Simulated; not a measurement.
# C2N3: what a guessed cell relaxes into, part 4 of 4

Where does this trial cell of C2N3 go when cell and atoms are let free?

DFT PBE, scalar-relativistic, plane waves, PAW.

### Step 7. A run with other settings

The input, input.yaml:

```yaml
crystal:
  lattice:
    - [1.6408372, 0.0, 0.0]
    - [-0.8204186, 1.4210067, 0.0]
    - [0.0, 0.0, 6.18979711]
  atoms:
    - { symbol: C, position: [0.6666666667, 0.3333333333, 0.7546176934] }
    - { symbol: C, position: [0.3333333333, 0.6666666667, 0.2453823066] }
    - { symbol: "N", position: [0.0, 0.0, 0.0], spin: -0.17 }
    - { symbol: "N", position: [0.6666666667, 0.3333333333, 0.2804224177] }
    - { symbol: "N", position: [0.3333333333, 0.6666666667, 0.7195775823] }
basis:
  ecutwfc: 420
kpoints:
  mp_grid: { grid: [18, 18, 6] }
hamiltonian:
  xc: pbe
scf:
  occupations: { method: gaussian, width: 0.1 }
  max_iter: 80
output:
  forces: true
  eigenvalues: true
  stress: true
magnetization:
  spin_polarized: true
```

Command:

```sh
$ dft run input.yaml --threads 1 --pin off --max-ram 2560MiB --backend cpu --events-out ev --progress --plain --runs-dir out
```

Log, cut to the lines that bear on the results:

```text
Warning: RAYON_NUM_THREADS=1 ignored (pool sized by the plan → 1); use --threads N
[...]
Pseudopotentials: kind: paw
Pseudopotential: C, paw, valence charge 4, recommended cutoff 420 eV (normal), C.paw
Pseudopotential: N, paw, valence charge 5, recommended cutoff 420 eV (normal), N.paw
Functional definition: PBE
[...]
Crystal: 5 atoms, lattice volume = 14.432 Å³
Basis set: ecut = 420 eV, 291 PW (Γ), exchange–correlation on 24×24×90 points (8 copies of the dense FFT grid, shifted against one another)
[...]
WARN: the starting moments were not kept: the SCF closed with an absolute magnetisation of 5.9e-6 μB, where they sum to 0.17 μB in size (1 site). That is at most 0.1 of that sum. Measured as dr2_m measures the in/out step, that magnetisation stands 1.4e-11 eV from none, at or under the [...]
  atom   3  N      0.00000000     0.00000000     0.00000000
  atom   4  N      0.00000000    -0.00000000    33.38825414
  atom   5  N     -0.00000000     0.00000000   -33.38825414
[...]
--- Stress (GPa, compression-positive) ---
     2523.038662       0.000000       0.000000
        0.000000    2523.038662      -0.000000
        0.000000      -0.000000     592.649856
  P = ⅓ Tr σ = 1879.5757 GPa (18795.757 kbar)
--- Band table (eV; the first three rows and the last of 404) ---
  k-point 0 ↑: bands = ["-11.2742", "-10.8309", "-1.0429", "3.9135", "9.4467", "22.3423", "22.6693", "22.6693", "22.6758", "22.6758", "29.0587", "40.7963", "40.7963", "43.4006", "43.4006", "43.9440", "43.9440"]
[...]
```

Wall time 31 s (1 thread of Intel Xeon at 2.50GHz (Skylake/Cascade Lake), shared host); peak memory 0.37 GiB.

### Step 8. A look at that input

This run ends as converged, with warnings (seeded moment not kept). It gives a pressure of 1880 GPa and a largest force of 33.4 eV/Å, far from the sound run.

The structure is squeezed far below its natural size. The shortest distance in the input is 0.97 Å, between atoms 1 (C) and 5 (N).

What to do: use the intended lattice or bond lengths.

| run | ending | energy change | pressure (GPa) | gap (eV) | force (eV/Å) | cycles | time |
| --- | --- | --- | --- | --- | --- | --- | --- |
| step 6 | converged | 0 | 0.0 | 0.00 | 0.00 | - | 12 min |
| altered | converged | +14.22 eV/atom | 1879.6 | 0.00 | 33.39 | 20 | 31 s |

Changing the structure moves the energy by +14.22 eV/atom, and the pressure goes from 0.0 to 1879.6 GPa and the largest force goes from 0.00 to 33.39 eV/Å.

### Step 9. Outcome

The summary covers parts 1 to 4. Changes of volume or cell count from the first structure of part 1.

| quantity | value |
| --- | --- |
| symmetry at the end (tolerance 0.05 Å) | space group P-3m1 (No. 164) |
| conventional cell | a = 2.344 Å, b = 2.344 Å, c = 8.843 Å, α = 90.00°, β = 90.00°, γ = 120.00° |
| volume | 8.42 Å³/atom |
| energy over the elements (uncorrected; H, N, O, F and Cl as molecules) | +1.48 eV/atom |
| gap on the mesh | none (metal) |

What this shows: The space group P-3m1 (No. 164) is kept, and the volume per atom shrinks by 13.7 % from the first guess. With a positive formation energy it can't be a ground state. No finished test with a distortion of lower symmetry is shown, so the end may be a saddle point. An odd count of electrons in a cell without spin polarisation forces a partly filled band, so those cells are metals by count; spin or a larger cell could change that. Layers here are held mostly by dispersion, which this level lacks, so their spacing and the stiffness across them are unreliable there. Other magnetic orders were not searched.
